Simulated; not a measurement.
# Cs2PtBr6: a trial structure relaxed, part 2 of 3

Where does Cs2PtBr6 go from the start given, structure listed in a database for this formula (Fm-3m, No. 225)?

DFT PBE, scalar-relativistic, plane waves, PAW. Earlier steps stand in the parts before.

## (3) Relaxing cell and atoms

input.yaml, as its differences from that of step 2:

```diff
@@ -18,3 +18,3 @@
 kpoints:
-  mp_grid: { grid: [4, 4, 4] }
+  mp_grid: { grid: [6, 6, 6] }
 hamiltonian:
@@ -22,4 +22,3 @@
 scf:
-  occupations: { method: gaussian, width: 0.1 }
-  lower_state_search: "off"
+  occupations: { method: gaussian, width: 0.02 }
 output:
@@ -28 +27,10 @@
   eigenvalues: true
+  write_density: true
+  write_potential: true
+  elf: true
+  volumetric_format: npy
+relax:
+  adjacent_minimum: "off"
+  f_tol: 0.01
+  max_steps: 80
+  cell: { stress_tol: 0.05 }
```

On the command line:

```
> dft run input.yaml --threads 1 --pin off --max-ram 2560MiB --backend cpu --events-out ev --progress --plain --runs-dir out
```

The log of the run:

```text
Warning: RAYON_NUM_THREADS=1 ignored (pool sized by the plan → 1); use --threads N
Engine: dft, aarch64-unknown-linux-gnu
Pseudopotentials: kind: paw
Pseudopotential: Cs, paw, valence charge 9, recommended cutoff 420 eV (normal), Cs.paw
Pseudopotential: Pt, paw, valence charge 18, recommended cutoff 420 eV (normal), Pt.paw
Pseudopotential: Br, paw, valence charge 7, recommended cutoff 420 eV (normal), Br.paw
Functional definition: PBE
  parameter kappa = 0.804
  parameter beta = 0.06672455060314922
  exchange = pbe_x(kappa = kappa, mu = beta*pi^2/3)
  correlation = pbe_c(beta = beta)
Crystal: 9 atoms, lattice volume = 316.294 Å³
Basis set: ecut = 420 eV, 6183 PW (Γ), exchange–correlation on 108×108×108 points (8 copies of the dense FFT grid, shifted against one another)
Bands: 48, of which v1, the nominal top of the filled ones, is band 39 counted from 1 (38 counted from 0)
Symmetry: 48 space group operations
Space group: Fm-3m (ITA 225), of the structure as read, at distance tolerance 6.8e-5 Å
k-points: 16 of 216
Non-local potential: Cs, projectors of the file, l = 0: 3, l = 1: 2, l = 2: 2, l = 3: 2
Non-local potential: Pt, projectors of the file, l = 0: 3, l = 1: 2, l = 2: 2, l = 3: 1
Non-local potential: Br, projectors of the file, l = 0: 2, l = 1: 2, l = 2: 2
PAW form: soft (Blöchl's): semilocal exchange-correlation on the pseudo side does not see the compensation charge
PAW one-centre angular grid: Cs, 194 points (default); XC on 64 Gauss nodes
PAW one-centre angular grid: Pt, 590 points (default); XC on 64 Gauss nodes
PAW one-centre angular grid: Br, 110 points (default); XC on 64 Gauss nodes
Initial density: superposition of atomic densities (neutral atoms: chi_scale 0, normalization atom), corrected by the library's trained network
Initial wavefunctions: pseudopotential atomic-orbital guess
Functional: x = pbe(κ = 0.804, μ = 0.2195149727645171), c = pbe(β = 0.06672455060314922)
SCF iter   1: F=—  HF=-40573.212133 eV  |F-HF|=—  |Δ(HF+E_count)|=         —  Δρ=6.94e-4  dr2=5.61e-4  ethr=1.77e-3  ⟨swp⟩=10.4  Hψ=3829  notcnv=0  defer=1
preconditioner: auto → Resta (q_TF=auto, 2.161 Å⁻¹)  ε∞=3.7  [insulator: Δε(μ)=1.346 eV  Ē_g=10.407 eV  σ=0.020 eV  W_gap=1.00  n_scr=58 (ndim 8)  ℏωp=17.0 eV  f_vac=0.041  D(μ)=0.00/eV (n_scr^D=0)  ε∞_Penn≈3.7]
SCF iter   2: F=—  HF=-40573.219172 eV  |F-HF|=—  |Δ(HF+E_count)|=   7.04e-3  Δρ=5.30e-4  dr2=9.53e-4  ethr=7.19e-7  ⟨swp⟩=3.1  Hψ=2195  notcnv=0  defer=46
SCF iter   3: F=—  HF=-40573.219398 eV  |F-HF|=—  |Δ(HF+E_count)|=   2.26e-4  Δρ=3.30e-4  dr2=1.91e-4  ethr=7.19e-7  ⟨swp⟩=2.1  Hψ=1032  notcnv=0  defer=46
SCF iter   4: F=—  HF=-40573.219635 eV  |F-HF|=—  |Δ(HF+E_count)|=   2.36e-4  Δρ=1.28e-4  dr2=5.02e-5  ethr=2.45e-7  ⟨swp⟩=2.0  Hψ=1097  notcnv=0  defer=46
SCF iter   5: F=—  HF=-40573.219607 eV  |F-HF|=—  |Δ(HF+E_count)|=   2.75e-5  Δρ=5.15e-5  dr2=1.76e-5  ethr=6.43e-8  ⟨swp⟩=2.0  Hψ=1264  notcnv=0  defer=46
SCF iter   6: F=—  HF=-40573.219607 eV  |F-HF|=—  |Δ(HF+E_count)|=   7.28e-7  Δρ=2.11e-5  dr2=3.59e-6  ethr=2.25e-8  ⟨swp⟩=1.0  Hψ=718  notcnv=0  defer=46
SCF iter   7: F=—  HF=-40573.219606 eV  |F-HF|=—  |Δ(HF+E_count)|=   2.89e-7  Δρ=8.11e-6  dr2=3.84e-7  ethr=4.61e-9  ⟨swp⟩=2.1  Hψ=932  notcnv=0  defer=46
SCF iter   8: F=-40573.219606 eV  HF=-40573.219606 eV  |F-HF|=5.35e-8  |Δ(HF+E_count)|=   5.31e-8  Δρ=3.22e-6  dr2=6.77e-8  ethr=1.28e-10  ⟨swp⟩=15.4  Hψ=6506  notcnv=0
SCF 1 converged in 8 iterations: F = -40573.219606 eV  dr2 = 6.77e-8
relax step   1: F+E_penalty+E_count = -40573.21960631 eV  Δ(F+E_penalty+E_count) = +0.000e0 eV  max|allowed force component| = 1.165e-1 eV/Å  Δτ_max = 0.0000 Å  P = +0.926 GPa  Ω = 316.294 Å³  (8 SCF iters, dr2 threshold 1.00e-7 eV, accepted)
Crystal: 9 atoms, lattice volume = 325.762 Å³
Basis set: ecut = 420 eV, 6375 PW (Γ), exchange–correlation on 108×108×108 points (8 copies of the dense FFT grid, shifted against one another)
Initial density: handed on by an earlier stage of this run
Initial wavefunctions: those handed on with the density
iter 1 solved again at ethr=1.50e-5 eV; its pass at ethr=3.10e-3 eV (dr2=1.17e-2 eV) is discarded
SCF iter   1: F=—  HF=-40573.253519 eV  |F-HF|=—  |Δ(HF+E_count)|=         —  Δρ=1.32e-3  dr2=1.32e-2  ethr=1.50e-5  ⟨swp⟩=3.8  Hψ=4362  notcnv=0
preconditioner: auto → Resta (q_TF=auto, 2.150 Å⁻¹)  ε∞=3.6  [insulator: Δε(μ)=1.304 eV  Ē_g=10.324 eV  σ=0.020 eV  W_gap=1.00  n_scr=58 (ndim 8)  ℏωp=16.7 eV  f_vac=0.047  D(μ)=0.00/eV (n_scr^D=0)  ε∞_Penn≈3.6]
SCF iter   2: F=—  HF=-40573.251155 eV  |F-HF|=—  |Δ(HF+E_count)|=   2.36e-3  Δρ=7.72e-4  dr2=3.87e-3  ethr=1.50e-5  ⟨swp⟩=2.0  Hψ=1141  notcnv=0
SCF iter   3: F=—  HF=-40573.250394 eV  |F-HF|=—  |Δ(HF+E_count)|=   7.62e-4  Δρ=3.71e-4  dr2=1.36e-3  ethr=4.96e-6  ⟨swp⟩=2.0  Hψ=934  notcnv=0
SCF iter   4: F=—  HF=-40573.249990 eV  |F-HF|=—  |Δ(HF+E_count)|=   4.03e-4  Δρ=1.73e-4  dr2=3.13e-4  ethr=1.74e-6  ⟨swp⟩=2.1  Hψ=1123  notcnv=0
SCF iter   5: F=—  HF=-40573.249802 eV  |F-HF|=—  |Δ(HF+E_count)|=   1.89e-4  Δρ=4.25e-5  dr2=1.90e-5  ethr=4.01e-7  ⟨swp⟩=2.2  Hψ=1174  notcnv=0
SCF iter   6: F=-40573.249797 eV  HF=-40573.249797 eV  |F-HF|=2.14e-7  |Δ(HF+E_count)|=   4.45e-6  Δρ=8.73e-6  dr2=6.99e-7  ethr=1.15e-9  ⟨swp⟩=13.2  Hψ=7107  notcnv=0
SCF 2 converged in 6 iterations: F = -40573.249797 eV  dr2 = 6.99e-7
relax step   2: F+E_penalty+E_count = -40573.24979728 eV  Δ(F+E_penalty+E_count) = -3.019e-2 eV  max|allowed force component| = 7.050e-2 eV/Å  Δτ_max = 0.0065 Å  P = +0.168 GPa  Ω = 325.762 Å³  energy of the carried Pulay correction = -6.693e-4 eV  (6 SCF iters, dr2 threshold 9.00e-7 eV, accepted)
Crystal: 9 atoms, lattice volume = 336.603 Å³
Basis set: ecut = 420 eV, 6615 PW (Γ), exchange–correlation on 108×108×108 points (8 copies of the dense FFT grid, shifted against one another)
iter 1 solved again at ethr=1.65e-5 eV; its pass at ethr=3.10e-3 eV (dr2=1.29e-2 eV) is discarded
SCF iter   1: F=—  HF=-40573.267406 eV  |F-HF|=—  |Δ(HF+E_count)|=         —  Δρ=2.16e-3  dr2=1.34e-2  ethr=1.65e-5  ⟨swp⟩=3.6  Hψ=4449  notcnv=0
preconditioner: auto → Resta (q_TF=auto, 2.138 Å⁻¹)  ε∞=3.6  [insulator: Δε(μ)=1.408 eV  Ē_g=10.290 eV  σ=0.020 eV  W_gap=1.00  n_scr=58 (ndim 8)  ℏωp=16.4 eV  f_vac=0.061  D(μ)=0.00/eV (n_scr^D=0)  ε∞_Penn≈3.6]
SCF iter   2: F=—  HF=-40573.264289 eV  |F-HF|=—  |Δ(HF+E_count)|=   3.12e-3  Δρ=1.14e-3  dr2=4.95e-3  ethr=1.65e-5  ⟨swp⟩=1.0  Hψ=768  notcnv=0
SCF iter   3: F=—  HF=-40573.263121 eV  |F-HF|=—  |Δ(HF+E_count)|=   1.17e-3  Δρ=6.53e-4  dr2=2.71e-3  ethr=6.35e-6  ⟨swp⟩=3.1  Hψ=1563  notcnv=0
SCF iter   4: F=—  HF=-40573.262675 eV  |F-HF|=—  |Δ(HF+E_count)|=   4.46e-4  Δρ=2.16e-4  dr2=3.11e-4  ethr=3.48e-6  ⟨swp⟩=2.1  Hψ=1133  notcnv=0
SCF iter   5: F=—  HF=-40573.262637 eV  |F-HF|=—  |Δ(HF+E_count)|=   3.83e-5  Δρ=7.35e-5  dr2=3.41e-5  ethr=3.99e-7  ⟨swp⟩=2.0  Hψ=1346  notcnv=0
SCF iter   6: F=—  HF=-40573.262544 eV  |F-HF|=—  |Δ(HF+E_count)|=   9.29e-5  Δρ=2.06e-5  dr2=3.26e-6  ethr=4.38e-8  ⟨swp⟩=2.0  Hψ=1025  notcnv=0
SCF iter   7: F=-40573.262546 eV  HF=-40573.262546 eV  |F-HF|=2.52e-8  |Δ(HF+E_count)|=   1.75e-6  Δρ=5.48e-6  dr2=2.14e-7  ethr=3.98e-10  ⟨swp⟩=10.6  Hψ=6628  notcnv=0
SCF 3 converged in 7 iterations: F = -40573.262546 eV  dr2 = 2.14e-7
relax step   3: F+E_penalty+E_count = -40573.26254574 eV  Δ(F+E_penalty+E_count) = -1.275e-2 eV  max|allowed force component| = 7.855e-3 eV/Å  Δτ_max = 0.0327 Å  P = +0.056 GPa  Ω = 336.603 Å³  energy of the carried Pulay correction = -1.412e-3 eV  (7 SCF iters, dr2 threshold 3.11e-7 eV, accepted)
Crystal: 9 atoms, lattice volume = 338.048 Å³
iter 1 solved again at ethr=2.69e-7 eV; its pass at ethr=3.10e-3 eV (dr2=2.10e-4 eV) is discarded
SCF iter   1: F=—  HF=-40573.262813 eV  |F-HF|=—  |Δ(HF+E_count)|=         —  Δρ=2.19e-4  dr2=2.14e-4  ethr=2.69e-7  ⟨swp⟩=3.2  Hψ=3993  notcnv=0
preconditioner: auto → Resta (q_TF=auto, 2.137 Å⁻¹)  ε∞=3.6  [insulator: Δε(μ)=1.430 eV  Ē_g=10.270 eV  σ=0.020 eV  W_gap=1.00  n_scr=58 (ndim 8)  ℏωp=16.4 eV  f_vac=0.060  D(μ)=0.00/eV (n_scr^D=0)  ε∞_Penn≈3.6]
SCF iter   2: F=—  HF=-40573.262770 eV  |F-HF|=—  |Δ(HF+E_count)|=   4.24e-5  Δρ=1.17e-4  dr2=7.16e-5  ethr=2.69e-7  ⟨swp⟩=2.1  Hψ=887  notcnv=0
SCF iter   3: F=—  HF=-40573.262761 eV  |F-HF|=—  |Δ(HF+E_count)|=   9.78e-6  Δρ=6.27e-5  dr2=2.81e-5  ethr=9.17e-8  ⟨swp⟩=2.7  Hψ=1271  notcnv=0
SCF iter   4: F=—  HF=-40573.262746 eV  |F-HF|=—  |Δ(HF+E_count)|=   1.48e-5  Δρ=1.60e-5  dr2=2.16e-6  ethr=3.61e-8  ⟨swp⟩=2.8  Hψ=1223  notcnv=0
SCF iter   5: F=—  HF=-40573.262653 eV  |F-HF|=—  |Δ(HF+E_count)|=   9.27e-5  Δρ=4.88e-6  dr2=1.27e-7  ethr=2.77e-9  ⟨swp⟩=2.6  Hψ=1408  notcnv=0
SCF iter   6: F=—  HF=-40573.262653 eV  |F-HF|=—  |Δ(HF+E_count)|=   8.83e-8  Δρ=1.32e-6  dr2=9.01e-9  ethr=1.62e-10  ⟨swp⟩=2.3  Hψ=1304  notcnv=0
SCF iter   7: F=-40573.262653 eV  HF=-40573.262653 eV  |F-HF|=9.97e-10  |Δ(HF+E_count)|=   7.25e-9  Δρ=3.00e-7  dr2=5.30e-10  ethr=1.01e-11  ⟨swp⟩=9.3  Hψ=4798  notcnv=0
SCF 4 converged in 7 iterations: F = -40573.262653 eV  dr2 = 5.30e-10
relax step   4: F+E_penalty+E_count = -40573.26265321 eV  Δ(F+E_penalty+E_count) = -1.075e-4 eV  max|allowed force component| = 7.923e-4 eV/Å  Δτ_max = 0.0027 Å  P = +0.006 GPa  Ω = 338.048 Å³  energy of the carried Pulay correction = -1.509e-3 eV  (7 SCF iters, dr2 threshold 7.85e-9 eV, accepted)
Initial wavefunctions: pseudopotential atomic-orbital guess (no wavefunctions were taken with the density)
iter 1 solved again at ethr=1.19e-6 eV; its pass at ethr=3.10e-3 eV (dr2=9.25e-4 eV) is discarded
SCF iter   1: F=—  HF=-40573.263897 eV  |F-HF|=—  |Δ(HF+E_count)|=         —  Δρ=5.79e-5  dr2=1.49e-6  ethr=1.19e-6  ⟨swp⟩=3.9  Hψ=6110  notcnv=0
eigensolver tolerance schedule: the retry pair's looser diagonalisation over-reported the residual by 618.85 of it (diagonalisation noise at 0.31 of the residual, at the tolerance the schedule requests for it); recorded, not acted on — ethr = c·dr2/N_el stays at c = 1.0e-1
preconditioner: auto → Resta (q_TF=auto, 2.137 Å⁻¹)  ε∞=3.6  [insulator: Δε(μ)=1.434 eV  Ē_g=10.269 eV  σ=0.020 eV  W_gap=1.00  n_scr=58 (ndim 8)  ℏωp=16.4 eV  f_vac=0.060  D(μ)=0.00/eV (n_scr^D=0)  ε∞_Penn≈3.6]
SCF iter   2: F=—  HF=-40573.263900 eV  |F-HF|=—  |Δ(HF+E_count)|=   3.15e-6  Δρ=2.93e-5  dr2=3.43e-7  ethr=1.91e-9  ⟨swp⟩=3.6  Hψ=1739  notcnv=0
SCF iter   3: F=—  HF=-40573.263930 eV  |F-HF|=—  |Δ(HF+E_count)|=   2.98e-5  Δρ=2.48e-6  dr2=1.48e-8  ethr=4.40e-10  ⟨swp⟩=2.0  Hψ=1356  notcnv=0
SCF iter   4: F=—  HF=-40573.263930 eV  |F-HF|=—  |Δ(HF+E_count)|=   1.37e-7  Δρ=1.32e-6  dr2=8.94e-9  ethr=1.89e-11  ⟨swp⟩=2.1  Hψ=1343  notcnv=0
SCF iter   5: F=—  HF=-40573.263930 eV  |F-HF|=—  |Δ(HF+E_count)|=   2.89e-9  Δρ=4.91e-7  dr2=9.37e-10  ethr=1.15e-11  ⟨swp⟩=1.6  Hψ=795  notcnv=0
SCF iter   6: F=-40573.263930 eV  HF=-40573.263930 eV  |F-HF|=4.37e-11  |Δ(HF+E_count)|=   1.16e-9  Δρ=6.97e-8  dr2=9.31e-12  ethr=1.00e-12  ⟨swp⟩=6.9  Hψ=4633  notcnv=0
SCF 5 converged in 6 iterations: F = -40573.263930 eV  dr2 = 9.31e-12
relax step   5: F+E_penalty+E_count = -40573.26393028 eV  Δ(F+E_penalty+E_count) = -1.277e-3 eV  max|allowed force component| = 5.207e-4 eV/Å  Δτ_max = 0.0000 Å  P = +0.002 GPa  Ω = 338.048 Å³  stress off target by 1.84e-3 GPa  SCF on the basis re-selected at this cell (its energy is not comparable with the rows above)  (6 SCF iters)
basis re-selected at this cell: Δ(F+E_penalty+E_count) = -1.277e-3 eV, ΔP = -0.004 GPa vs the last step (what re-selecting the basis moved, of the pressure what is left beyond the Pulay correction that the steps carried, after the strain that the cell walked since its last selection, with what the two solves' SCF thresholds leave and, on support functions, any second-order correction that the steps lacked; it is no measure of the basis error at this ecutwfc). This SCF's stress stands 1.84e-3 GPa from its target on what of the cell is left free (relax.cell.stress_tol is 5.00e-2 GPa) and its largest allowed force component is 5.21e-4 eV/Å (relax.f_tol is 1.00e-2 eV/Å): within both
SCF converged after 6 iterations
Free energy (F): -40573.263930 eV
Harris-Foulkes:  -40573.263930 eV  (|F-HF|=4.37e-11)
Internal energy: -40573.263930 eV  (E = F + TS)
E sigma→0 (E₀):  -40573.263930 eV
Fermi energy:    3.174271 eV
--- Per-component energies (eV) ---
  E_band       = -706.476053
  E_kinetic    = 1717.216511
  E_local      = -6394.596427  (includes V_loc(G=0)·N_el)
  E_nonlocal   = 680.262670
  E_hartree    = 2431.514625
  E_xc         = -2194.623502
  E_vxc        = -1173.521766  (∫ρ·V_xc dr)
  E_paw        = -33067.025154  (= ΣΔE_a)
  E_vpaw       = -398.866376  (= ΣTr[D̂ρ^β])
  E_aug_tail   = 0.000212  (compensation charges beyond the density's cutoff)
  E_ewald      = -3746.012865
  E_smearing   = -0.000000  (= −TS)
  E_closure    = 0.000000  (closes the sum)
  Σ components = -40573.263930   (vs F -40573.263930, Δ=0.00e0)
--- Forces (eV/Å), atoms counted from 1 ---
  atom   1  Cs    -0.00000000    -0.00000000    -0.00000000
  atom   2  Cs     0.00000000     0.00000000     0.00000000
  atom   3  Pt    -0.00000000    -0.00000000    -0.00000000
  atom   4  Br    -0.00000000    -0.00052070     0.00000000
  atom   5  Br     0.00000000     0.00000000     0.00052070
  atom   6  Br    -0.00000000    -0.00000000    -0.00052070
  atom   7  Br     0.00000000     0.00052070     0.00000000
  atom   8  Br    -0.00052070     0.00000000    -0.00000000
  atom   9  Br     0.00052070     0.00000000     0.00000000
  max |Σ_I F_I| component: 1.02e-17 eV/Å
--- Stress (GPa, compression-positive) ---
        0.001839       0.000000      -0.000000
        0.000000       0.001839       0.000000
       -0.000000      -0.000000       0.001839
  P = ⅓ Tr σ = 0.0018 GPa (0.018 kbar)
--- Band table (eV; the first three rows and the last of 16) ---
  k-point 0: bands = ["-95.7885", "-49.9687", "-49.9687", "-49.9687", "-17.0715", "-17.0630", "-11.4006", "-10.7809", "-10.7809", "-10.7809", "-10.7306", "-10.7306", "-4.0130", "-4.0130", "-4.0130", "-3.9200", "-3.9200", "-3.9200", "-2.1077", "-1.6117", "-1.6117", "-0.8509", "-0.8509", "-0.8509", "0.0110", "0.0110", "0.0110", "1.7029", "1.7029", "1.7029", "1.9995", "1.9995", "1.9995", "2.0721", "2.0721", "2.0721", "2.4574", "2.4574", "2.4574", "4.6677", "4.6677", "6.9394", "7.7724", "8.1734", "8.1734", "8.7817", "8.7817", "8.7817"]
  k-point 1: bands = ["-95.7885", "-49.9687", "-49.9687", "-49.9687", "-17.0708", "-17.0634", "-11.3926", "-10.7957", "-10.7779", "-10.7779", "-10.7343", "-10.7343", "-4.0005", "-4.0005", "-3.9829", "-3.9195", "-3.9195", "-3.9064", "-2.0558", "-1.6296", "-1.6296", "-0.8727", "-0.8513", "-0.8513", "-0.0460", "0.0717", "0.0717", "1.6237", "1.6237", "1.7316", "1.8218", "2.0037", "2.0037", "2.0493", "2.0933", "2.0933", "2.3888", "2.3888", "2.4191", "4.6004", "4.6004", "7.2228", "7.9497", "8.3502", "8.3502", "8.8459", "9.0184", "9.0184"]
  k-point 2: bands = ["-95.7885", "-49.9687", "-49.9687", "-49.9687", "-17.0690", "-17.0647", "-11.3754", "-10.8263", "-10.7695", "-10.7695", "-10.7442", "-10.7442", "-3.9713", "-3.9713", "-3.9225", "-3.9225", "-3.9195", "-3.8805", "-1.9444", "-1.6634", "-1.6634", "-0.9140", "-0.8520", "-0.8520", "-0.1619", "0.1998", "0.1998", "1.4975", "1.4975", "1.5023", "1.8007", "1.9874", "2.0027", "2.0027", "2.1159", "2.1159", "2.2399", "2.2399", "2.3310", "4.4838", "4.4838", "7.8671", "8.3787", "8.7842", "8.7842", "8.8622", "9.4499", "9.4499"]
  k-point 15: bands = ["-95.7885", "-49.9687", "-49.9687", "-49.9687", "-17.0673", "-17.0659", "-11.3554", "-10.8248", "-10.7884", "-10.7862", "-10.7586", "-10.7347", "-3.9251", "-3.9250", "-3.9049", "-3.9039", "-3.8887", "-3.8720", "-1.8364", "-1.7410", "-1.6391", "-0.9583", "-0.8834", "-0.8443", "0.0908", "0.1102", "0.1902", "1.4127", "1.5101", "1.5313", "1.5648", "1.6028", "1.8310", "1.9728", "2.0413", "2.0857", "2.2322", "2.2674", "2.3450", "4.0377", "4.5477", "8.6117", "9.2724", "9.5604", "9.6247", "9.7701", "9.7794", "9.7815"]
--- Relaxed structure (4 steps of the walk, 4 accepted, 1 SCFs on fresh bases) ---
  F+E_penalty+E_count = -40573.26393028 eV   max|allowed force component| = 5.207e-4 eV/Å   (the final SCF, on the basis selected at the relaxed cell)
  cell:  # Å, volume = 338.0478 Å³
    - [8.789516756744894e-34, 5.529035241249144, 5.529035241249144]
    - [5.529035241249144, 1.7833802115134561e-34, 5.529035241249144]
    - [5.529035241249144, 5.529035241249144, 2.929838918914964e-34]
  atoms:
    - { symbol: Cs, position: [0.7499999999999999, 0.7499999999999999, 0.7499999999999999] }
    - { symbol: Cs, position: [0.24999999999999997, 0.24999999999999997, 0.24999999999999997] }
    - { symbol: Pt, position: [-3.1187121582627955e-19, -4.455303083232538e-20, 1.6930151716283753e-19] }
    - { symbol: Br, position: [0.7730989701015009, 0.22690102989849903, 0.7730989701015007] }
    - { symbol: Br, position: [0.22690102989849908, 0.22690102989849908, 0.7730989701015007] }
    - { symbol: Br, position: [0.7730989701015009, 0.7730989701015009, 0.22690102989849903] }
    - { symbol: Br, position: [0.22690102989849908, 0.7730989701015007, 0.22690102989849908] }
    - { symbol: Br, position: [0.22690102989849903, 0.7730989701015009, 0.7730989701015007] }
    - { symbol: Br, position: [0.7730989701015007, 0.22690102989849908, 0.22690102989849908] }
```

It took 82 s on 1 thread of Arm Neoverse V2, shared host; peak memory 0.65 GiB.

Relaxation path:

| step | energy from step 1 (eV/cell) | largest force component (eV/Å) | pressure (GPa) | volume (Å³) |
| --- | --- | --- | --- | --- |
| 1 | 0.0000 | 0.1165 | 0.93 | 316.29 |
| 2 | -0.0302 | 0.0705 | 0.17 | 325.76 |
| 3 | -0.0429 | 0.0079 | 0.06 | 336.60 |
| 4 | -0.0430 | 0.0008 | 0.01 | 338.05 |
| 5 | -0.0443 | 0.0005 | 0.00 | 338.05 |

Step 1 is the start. Step 5 repeats the geometry before it on a plane-wave basis chosen anew for that cell, so its energy need not be comparable with the rows above.

Lengths and angles in the start's conventional setting:

|  | before | after | change |
| --- | --- | --- | --- |
| a (Å) | 10.816 | 11.058 | +2.2 % |
| b (Å) | 10.816 | 11.058 | +2.2 % |
| c (Å) | 10.816 | 11.058 | +2.2 % |
| volume (Å³/atom) | 35.14 | 37.56 | +6.9 % |
| shortest distance (Å) | 2.496 | 2.509 | +0.5 % |
| space group (0.01 Å) | Fm-3m | Fm-3m | same |

Forces and stress were held to the start's 48 operations: a distortion of lower symmetry was not tested.

The maps below are laid out on this run's own conventional cell (a, b, c = 11.058, 11.058, 11.058 Å).

Density in a lattice plane of the grid's cell (edges 11.06 and 11.06 Å, at 0.000 of the third edge), which holds Pt and Br.

Ten even steps from '0' (0.00 e/Å³) to '9' (11.91 e/Å³):
```
420000000000000000000002
000000000000000000000000
000000000000000000000000
000000000000000000000000
000000000000000000000000
000000000000000000000000
000000000000000000000000
000000000000000000000000
000000000002420000000000
000000000005950000000000
000000000002420000000000
000000000000000000000000
000000000000000000000000
000000000000000000000000
000000000000000000000000
000000000000000000000000
000000000000000000000000
000000000000000000000000
420000000000000000000002
950000000000000000000005
```
Columns run along the first of these edges and rows up along the second, over one cell in 24 and 20 even steps from the bottom left corner. Atoms in the plane (fractional): Pt at (0.00, 0.00), Pt at (0.50, 0.50), Br at (0.00, 0.23), Br at (0.50, 0.73), Br at (0.00, 0.77), Br at (0.50, 0.27), Br at (0.27, 0.50), Br at (0.77, 1.00), Br at (0.23, 1.00), Br at (0.73, 0.50).

ELF in the same plane.

Ten even steps from ' ' (0.00) to '@' (0.91):
```
++**--++%%####@@##::          ::##@@####%%++--**
----::..**@@@@%%==              ==%%@@@@**..::--
%%%%++..  --++::    --++++++--    ::++--  ..++%%
  ++@@**..        ++%%@@%%@@%%++        ..**@@++
  ++@@%%::      ::%%@@++  ++@@%%::      ::%%@@++
%%@@%%++        ..**@@++  ++@@**..        ++%%@@
++++--    ::++--  ..++%%%%%%++..  --++::    --++
        ==%%@@@@**..::------::..**@@@@%%==      
      ::##@@####%%++--**++**--++%%####@@##::    
      ::####    **##::**##**::##**    ####::    
      ::##@@####%%++--**++**--++%%####@@##::    
        ==%%@@@@**..::------::..**@@@@%%==      
++++--    ::++--  ..++%%%%%%++..  --++::    --++
%%@@%%++        ..**@@++  ++@@**..        ++%%@@
  ++@@%%::      ::%%@@++  ++@@%%::      ::%%@@++
  ++@@**..        ++%%@@%%@@%%++        ..**@@++
%%%%++..  --++::    --++++++--    ::++--  ..++%%
----::..**@@@@%%==              ==%%@@@@**..::--
++**--++%%####@@##::          ::##@@####%%++--**
##**::##**    ####::          ::####    **##::**
```
Columns run along the first of these edges and rows up along the second, over one cell in 24 and 20 even steps from the bottom left corner. Atoms in the plane (fractional): Pt at (0.00, 0.00), Pt at (0.50, 0.50), Br at (0.00, 0.23), Br at (0.50, 0.73), Br at (0.00, 0.77), Br at (0.50, 0.27), Br at (0.27, 0.50), Br at (0.77, 1.00), Br at (0.23, 1.00), Br at (0.73, 0.50).

Both are smooth fields of the valence electrons: close to the nuclei they are not physical.

Maxima of ELF outside the ion cores: 0.92 beside Br, off the lines to its neighbours, 0.8 Å from Br; 0.81 in the shell around Br, 0.9 Å from Br.

[end of part 2 of 3]
